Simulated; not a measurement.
# C3H8Cl3NSn: one molecule under many settings, part 2 of 2

Gaussian basis; the settings change from run to run. Earlier steps stand in the parts before.

## 6. PBEsol/ANO-RCC-VTZP

This run has a grid of angular degree 23, the search for lower states set to full.

Contents of in.yaml:

```yaml
crystal:
  periodic: [false, false, false]
  atoms:
    - {symbol: C, position_ang: [-1.588612, 0.377483, -1.145238]}
    - {symbol: C, position_ang: [-1.166251, -0.144191, 0.209289]}
    - {symbol: N, position_ang: [0.192187, 0.229995, 0.569737]}
    - {symbol: C, position_ang: [0.549492, -0.198885, 1.909818]}
    - {symbol: Sn, position_ang: [1.606195, 0.052862, -0.837459]}
    - {symbol: Cl, position_ang: [1.587479, 1.798566, -2.335668]}
    - {symbol: Cl, position_ang: [1.466493, -1.892833, -2.091042]}
    - {symbol: Cl, position_ang: [3.669731, 0.089284, 0.189849]}
    - {symbol: H, position_ang: [-1.020319, -0.085153, -1.960155]}
    - {symbol: H, position_ang: [-1.462341, 1.459710, -1.208273]}
    - {symbol: H, position_ang: [-2.637967, 0.139724, -1.327913]}
    - {symbol: H, position_ang: [-1.308079, -1.235815, 0.251744]}
    - {symbol: H, position_ang: [-1.821411, 0.281412, 0.981023]}
    - {symbol: H, position_ang: [0.433486, -1.281185, 2.064545]}
    - {symbol: H, position_ang: [1.578617, 0.073645, 2.146314]}
    - {symbol: H, position_ang: [-0.101698, 0.312683, 2.627631]}
basis:
  gaussian: {orbitals: ANO-RCC-VTZP, final_grid: {core_spheres: 8, valence_spheres: 7, degree: 23}}
hamiltonian: {xc: {name: PBEsol}}
scf: {lower_state_search: full}
output: {forces: true}
```

Run with:

```console
dft run in.yaml --threads 5 --pin off --events-out ev --progress --plain --max-ram 66560MiB --backend cuda --devices 0, --max-vram 37GiB
```

Output, cut to the lines that bear on the results:

```text
Functional definition: PBEsol
  name "PBEsol"
  cite "Perdew et al., Phys. Rev. Lett. 100, 136406 (2008) doi:10.1103/PhysRevLett.100.136406"
  cite "Perdew, Burke & Ernzerhof, Phys. Rev. Lett. 77, 3865 (1996) doi:10.1103/PhysRevLett.77.3865"
  parent pbesol
[...]
2963 factors; their error is unknown
[...]
mean field -210309.87840220 eV, -7728.7454781253 hartree, gradient 3.7e-5 eV, S^2 0.000000; 0 other end points of the search recorded, 0 dependent functions left out
[...]
reference -210309.87849253 eV, -7728.7454814448 hartree; 67, 67 occupied and 335, 335 virtual orbitals, 2963 factors
Total energy: -210309.87849253 eV, -7728.7454814448 hartree
Relativity: scalar
Atom 0 at    -1.588612     0.377483    -1.145238 Å, force     0.091089    -0.075214     0.240486 eV/Å
Atom 1 at    -1.166251    -0.144191     0.209289 Å, force     0.138111     0.090823    -0.270534 eV/Å
[...]
Atom 6 at     1.466493    -1.892833    -2.091042 Å, force    -0.008013    -0.225397    -0.167603 eV/Å
Atom 7 at     3.669731     0.089284     0.189849 Å, force     0.169326     0.016920     0.107386 eV/Å
Atom 8 at    -1.020319    -0.085153    -1.960155 Å, force     0.187628    -0.141361    -0.224302 eV/Å
Atom 9 at    -1.462341     1.459710    -1.208273 Å, force     0.037602     0.309030    -0.022809 eV/Å
Atom 10 at    -2.637967     0.139724    -1.327913 Å, force    -0.291155    -0.060054    -0.062889 eV/Å
Atom 11 at    -1.308079    -1.235815     0.251744 Å, force    -0.048362    -0.321518     0.026615 eV/Å
Atom 12 at    -1.821411     0.281412     0.981023 Å, force    -0.162214     0.128794     0.251314 eV/Å
Atom 13 at     0.433486    -1.281185     2.064545 Å, force    -0.040895    -0.314500     0.060579 eV/Å
Atom 14 at     1.578617     0.073645     2.146314 Å, force     0.322056     0.080799     0.054718 eV/Å
Atom 15 at    -0.101698     0.312683     2.627631 Å, force    -0.195925     0.160361     0.194241 eV/Å
Dipole moment:    -0.577401    -0.032214     0.428121 e Å
```

Wall time 20 s (1 × H100 (card shared with other runs) with 5 threads of AMD EPYC 7R13, shared host); peak host memory 1.3 GiB.

Largest force 0.337 eV/Å, dipole 3.46 D.

## 7. r2SCAN/def2-TZVP

Options: coordinates scaled by 1.05.

Contents of in.yaml:

```yaml
crystal:
  periodic: [false, false, false]
  atoms:
    - {symbol: C, position_ang: [-1.668042, 0.396357, -1.202500]}
    - {symbol: C, position_ang: [-1.224563, -0.151401, 0.219754]}
    - {symbol: N, position_ang: [0.201796, 0.241495, 0.598224]}
    - {symbol: C, position_ang: [0.576966, -0.208829, 2.005309]}
    - {symbol: Sn, position_ang: [1.686505, 0.055505, -0.879332]}
    - {symbol: Cl, position_ang: [1.666853, 1.888494, -2.452452]}
    - {symbol: Cl, position_ang: [1.539817, -1.987474, -2.195594]}
    - {symbol: Cl, position_ang: [3.853217, 0.093748, 0.199341]}
    - {symbol: H, position_ang: [-1.071335, -0.089411, -2.058163]}
    - {symbol: H, position_ang: [-1.535458, 1.532695, -1.268687]}
    - {symbol: H, position_ang: [-2.769866, 0.146710, -1.394309]}
    - {symbol: H, position_ang: [-1.373483, -1.297605, 0.264331]}
    - {symbol: H, position_ang: [-1.912482, 0.295483, 1.030074]}
    - {symbol: H, position_ang: [0.455161, -1.345245, 2.167773]}
    - {symbol: H, position_ang: [1.657548, 0.077327, 2.253629]}
    - {symbol: H, position_ang: [-0.106783, 0.328317, 2.759013]}
basis:
  gaussian: {orbitals: def2-TZVP}
hamiltonian: {xc: {name: r2SCAN}}
```

The command is unchanged.

Output:

```text
Functional definition: r2SCAN
  name "r2SCAN"
  cite "Furness, Kaplan, Ning, Perdew & Sun, J. Phys. Chem. Lett. 11, 8208 (2020) doi:10.1021/acs.jpclett.0c02405"
  cite "Furness, Kaplan, Ning, Perdew & Sun, J. Phys. Chem. Lett. 11, 9248 (2020) doi:10.1021/acs.jpclett.0c03077"
  parent r2scan
  parameter k0 = 0.174
  parameter k1 = 0.065
  parameter a1 = 4.9479
  exchange = r2scan_x(k0 = k0, k1 = k1, a1 = a1)
  correlation = r2scan_c
2203 factors; their error is unknown
mean field evaluation 1: about -48119.7728 eV, gradient 7.7e1 eV
mean field evaluation 2: about -48037.4057 eV, gradient 1.8e2 eV
mean field evaluation 4: about -48133.5198 eV, gradient 1.5e1 eV
mean field evaluation 8: about -48134.0094 eV, gradient 1.6e-1 eV
mean field evaluation 16: about -48133.9697 eV, gradient 1.9e-3 eV
mean field -48133.96967175 eV, -1768.8907590604 hartree, gradient 2.8e-5 eV, S^2 0.000000; 0 other end points of the search recorded, 0 dependent functions left out
reference -48133.96968749 eV, -1768.8907596388 hartree; 53, 53 occupied and 280, 280 virtual orbitals, 2203 factors
Total energy: -48133.96968749 eV, -1768.8907596388 hartree
```

Wall time 15 s (1 × H100 (card shared with other runs) with 5 threads of AMD EPYC 7R13, shared host); peak host memory 0.9 GiB.

## 8. B3LYP/ANO-RCC-VTZP

Set apart from the defaults: atoms shaken by 0.08 Å.

Contents of in.yaml:

```yaml
crystal:
  periodic: [false, false, false]
  atoms:
    - {symbol: C, position_ang: [-1.528851, 0.242698, -1.245917]}
    - {symbol: C, position_ang: [-1.123109, -0.040143, 0.268420]}
    - {symbol: N, position_ang: [0.156482, 0.239572, 0.580816]}
    - {symbol: C, position_ang: [0.465440, -0.235014, 2.009412]}
    - {symbol: Sn, position_ang: [1.609337, 0.057275, -0.751874]}
    - {symbol: Cl, position_ang: [1.613561, 1.773883, -2.366253]}
    - {symbol: Cl, position_ang: [1.511464, -1.801282, -2.154422]}
    - {symbol: Cl, position_ang: [3.578728, 0.037630, 0.179571]}
    - {symbol: H, position_ang: [-1.191506, -0.152086, -1.982839]}
    - {symbol: H, position_ang: [-1.371134, 1.429157, -1.173970]}
    - {symbol: H, position_ang: [-2.709062, 0.121088, -1.434306]}
    - {symbol: H, position_ang: [-1.258552, -1.184070, 0.381290]}
    - {symbol: H, position_ang: [-1.907566, 0.364345, 0.944070]}
    - {symbol: H, position_ang: [0.472796, -1.283102, 1.930563]}
    - {symbol: H, position_ang: [1.651834, 0.039213, 2.206043]}
    - {symbol: H, position_ang: [-0.042857, 0.299324, 2.531943]}
basis:
  gaussian: {orbitals: ANO-RCC-VTZP}
hamiltonian: {xc: {name: B3LYP}}
output: {forces: true}
```

Same command.

Output, cut to the lines that bear on the results:

```text
Functional definition: B3LYP
  name "B3LYP"
  cite "Stephens, Devlin, Chabalowski & Frisch, J. Phys. Chem. 98, 11623 (1994) doi:10.1021/j100096a001"
  cite "Becke, Phys. Rev. A 38, 3098 (1988) doi:10.1103/PhysRevA.38.3098"
  cite "Lee, Yang & Parr, Phys. Rev. B 37, 785 (1988) doi:10.1103/PhysRevB.37.785"
  cite "Vosko, Wilk & Nusair, Can. J. Phys. 58, 1200 (1980) doi:10.1139/p80-159"
[...]
3142 factors; their error is unknown
[...]
mean field -210496.21887489 eV, -7735.5933641904 hartree, gradient 1.8e-5 eV, S^2 0.000000; 0 other end points of the search recorded, 0 dependent functions left out
[...]
reference -210496.21927176 eV, -7735.5933787752 hartree; 67, 67 occupied and 335, 335 virtual orbitals, 3142 factors
Total energy: -210496.21927176 eV, -7735.5933787752 hartree
Relativity: scalar
[...]
Atom 6 at     1.511464    -1.801282    -2.154422 Å, force    -0.084929    -0.424398    -0.100749 eV/Å
Atom 7 at     3.578728     0.037630     0.179571 Å, force     2.604980     0.014862     1.317415 eV/Å
Atom 8 at    -1.191506    -0.152086    -1.982839 Å, force     5.174419    -4.914147    -8.293884 eV/Å
Atom 9 at    -1.371134     1.429157    -1.173970 Å, force    -0.345850    -2.348324    -1.295958 eV/Å
Atom 10 at    -2.709062     0.121088    -1.434306 Å, force     2.403705     0.250588     0.928318 eV/Å
Atom 11 at    -1.258552    -1.184070     0.381290 Å, force    -0.341191     1.007758     0.099409 eV/Å
Atom 12 at    -1.907566     0.364345     0.944070 Å, force     0.625900     0.354230    -0.366943 eV/Å
Atom 13 at     0.472796    -1.283102     1.930563 Å, force    -0.825597    -1.342445     1.060332 eV/Å
Atom 14 at     1.651834     0.039213     2.206043 Å, force    -2.995059    -0.526832    -0.225624 eV/Å
Atom 15 at    -0.042857     0.299324     2.531943 Å, force    -6.241187     5.272716     6.784493 eV/Å
Dipole moment:    -0.377915    -0.072931     0.662635 e Å
```

It took 24 s on 1 × H100 (card shared with other runs) with 5 threads of AMD EPYC 7R13, shared host; peak host memory 1.8 GiB.

Largest force 15.133 eV/Å, dipole 3.68 D.

## 9. RPBE/def2-TZVP

Options: charge +1, multiplicity 2, D4 dispersion.

Contents of in.yaml:

```yaml
crystal:
  periodic: [false, false, false]
  atoms:
    - {symbol: C, position_ang: [-1.588612, 0.377483, -1.145238]}
    - {symbol: C, position_ang: [-1.166251, -0.144191, 0.209289]}
    - {symbol: N, position_ang: [0.192187, 0.229995, 0.569737]}
    - {symbol: C, position_ang: [0.549492, -0.198885, 1.909818]}
    - {symbol: Sn, position_ang: [1.606195, 0.052862, -0.837459]}
    - {symbol: Cl, position_ang: [1.587479, 1.798566, -2.335668]}
    - {symbol: Cl, position_ang: [1.466493, -1.892833, -2.091042]}
    - {symbol: Cl, position_ang: [3.669731, 0.089284, 0.189849]}
    - {symbol: H, position_ang: [-1.020319, -0.085153, -1.960155]}
    - {symbol: H, position_ang: [-1.462341, 1.459710, -1.208273]}
    - {symbol: H, position_ang: [-2.637967, 0.139724, -1.327913]}
    - {symbol: H, position_ang: [-1.308079, -1.235815, 0.251744]}
    - {symbol: H, position_ang: [-1.821411, 0.281412, 0.981023]}
    - {symbol: H, position_ang: [0.433486, -1.281185, 2.064545]}
    - {symbol: H, position_ang: [1.578617, 0.073645, 2.146314]}
    - {symbol: H, position_ang: [-0.101698, 0.312683, 2.627631]}
basis:
  gaussian: {orbitals: def2-TZVP}
total_charge: 1
magnetization: {spin_polarized: true, initial_magnetization: 1}
hamiltonian: {xc: {name: RPBE}, dispersion: d4}
output: {forces: true}
```

Same command.

Output, cut to the lines that bear on the results:

```text
Functional definition: RPBE
  name "RPBE"
  cite "Hammer, Hansen & Nørskov, Phys. Rev. B 59, 7413 (1999) doi:10.1103/PhysRevB.59.7413"
  cite "Perdew, Burke & Ernzerhof, Phys. Rev. Lett. 77, 3865 (1996) doi:10.1103/PhysRevLett.77.3865"
[...]
2203 factors; their error is unknown
[...]
mean field -48127.02380680 eV, -1768.6355032314 hartree, gradient 2.4e-5 eV, S^2 0.753565; 8 other end points of the search recorded, 0 dependent functions left out
[...]
reference -48127.02386003 eV, -1768.6355051878 hartree; 53, 52 occupied and 280, 281 virtual orbitals, 2203 factors
Total energy: -48128.59837481 eV, -1768.6933675387 hartree
Atom 0 at    -1.588612     0.377483    -1.145238 Å, force     0.070667     0.034394    -0.320866 eV/Å
Atom 1 at    -1.166251    -0.144191     0.209289 Å, force    -0.466416     1.081420    -0.431556 eV/Å
[...]
Atom 6 at     1.466493    -1.892833    -2.091042 Å, force    -0.273859    -0.021326     0.288542 eV/Å
Atom 7 at     3.669731     0.089284     0.189849 Å, force    -0.107330    -0.044331     0.248469 eV/Å
Atom 8 at    -1.020319    -0.085153    -1.960155 Å, force     0.064911    -0.099069    -0.178257 eV/Å
Atom 9 at    -1.462341     1.459710    -1.208273 Å, force    -0.033376     0.222469    -0.017935 eV/Å
Atom 10 at    -2.637967     0.139724    -1.327913 Å, force    -0.211680    -0.058309     0.011782 eV/Å
Atom 11 at    -1.308079    -1.235815     0.251744 Å, force     0.255924    -0.283637     0.245421 eV/Å
Atom 12 at    -1.821411     0.281412     0.981023 Å, force    -0.158101    -0.084405     0.354178 eV/Å
Atom 13 at     0.433486    -1.281185     2.064545 Å, force    -0.182103    -0.231042    -0.184334 eV/Å
Atom 14 at     1.578617     0.073645     2.146314 Å, force     0.258929     0.009885    -0.029009 eV/Å
Atom 15 at    -0.101698     0.312683     2.627631 Å, force    -0.293986    -0.012416     0.174794 eV/Å
Dipole moment:    -1.326896    -0.155661     1.161170 e Å
```

It took 28 s on 1 × H100 (card shared with other runs) with 5 threads of AMD EPYC 7R13, shared host; peak host memory 0.96 GiB.

Largest force 3.498 eV/Å, ⟨S²⟩ 0.754.

## 10. All runs side by side

| level | charge | multiplicity | geometry | functions | energy (eV) | time |
| --- | --- | --- | --- | --- | --- | --- |
| r2SCANh/ANO-RCC-VTZP | 0 | 1 | relaxed | 402 | -210491.002 | 91 s |
| PBE0/def2-mTZVP | 0 | 1 | scaled | 202 | -48114.825 | 8.5 s |
| SPW92/ANO-RCC-VTZP | 0 | 3 | relaxed, point charge | 402 | -210164.378 | 43 s |
| wB97M-V/def2-TZVPD | 1 | 2 | relaxed | 414 | -48123.565 | 39 s |
| PBEsol/ANO-RCC-VTZP | 0 | 1 | relaxed | 402 | -210309.878 | 20 s |
| r2SCAN/def2-TZVP | 0 | 1 | scaled | 333 | -48133.970 | 15 s |
| B3LYP/ANO-RCC-VTZP | 0 | 1 | shaken | 402 | -210496.219 | 24 s |
| RPBE/def2-TZVP | 1 | 2 | relaxed | 333 | -48128.598 | 28 s |

## 11. What came out

What follows sums up all 2 parts.

| quantity | value |
| --- | --- |
| runs | 8 |
| quickest | PBE0/def2-mTZVP, 8.5 s |
| slowest | r2SCANh/ANO-RCC-VTZP, 91 s |
| spread of total energies, same state and geometry | 181.1 eV |

In words: r2SCANh/ANO-RCC-VTZP took 11 times as long as PBE0/def2-mTZVP. The jobs differ in tasks and options as well as level. The totals spread over 181 eV; they can't be compared across methods or bases. At the PBE0-D4/def2-TZVP geometry and in the same state, runs without warnings or point charges leave forces up to 0.34 eV/Å (PBEsol/ANO-RCC-VTZP), against 15.1 eV/Å where the atoms were moved.
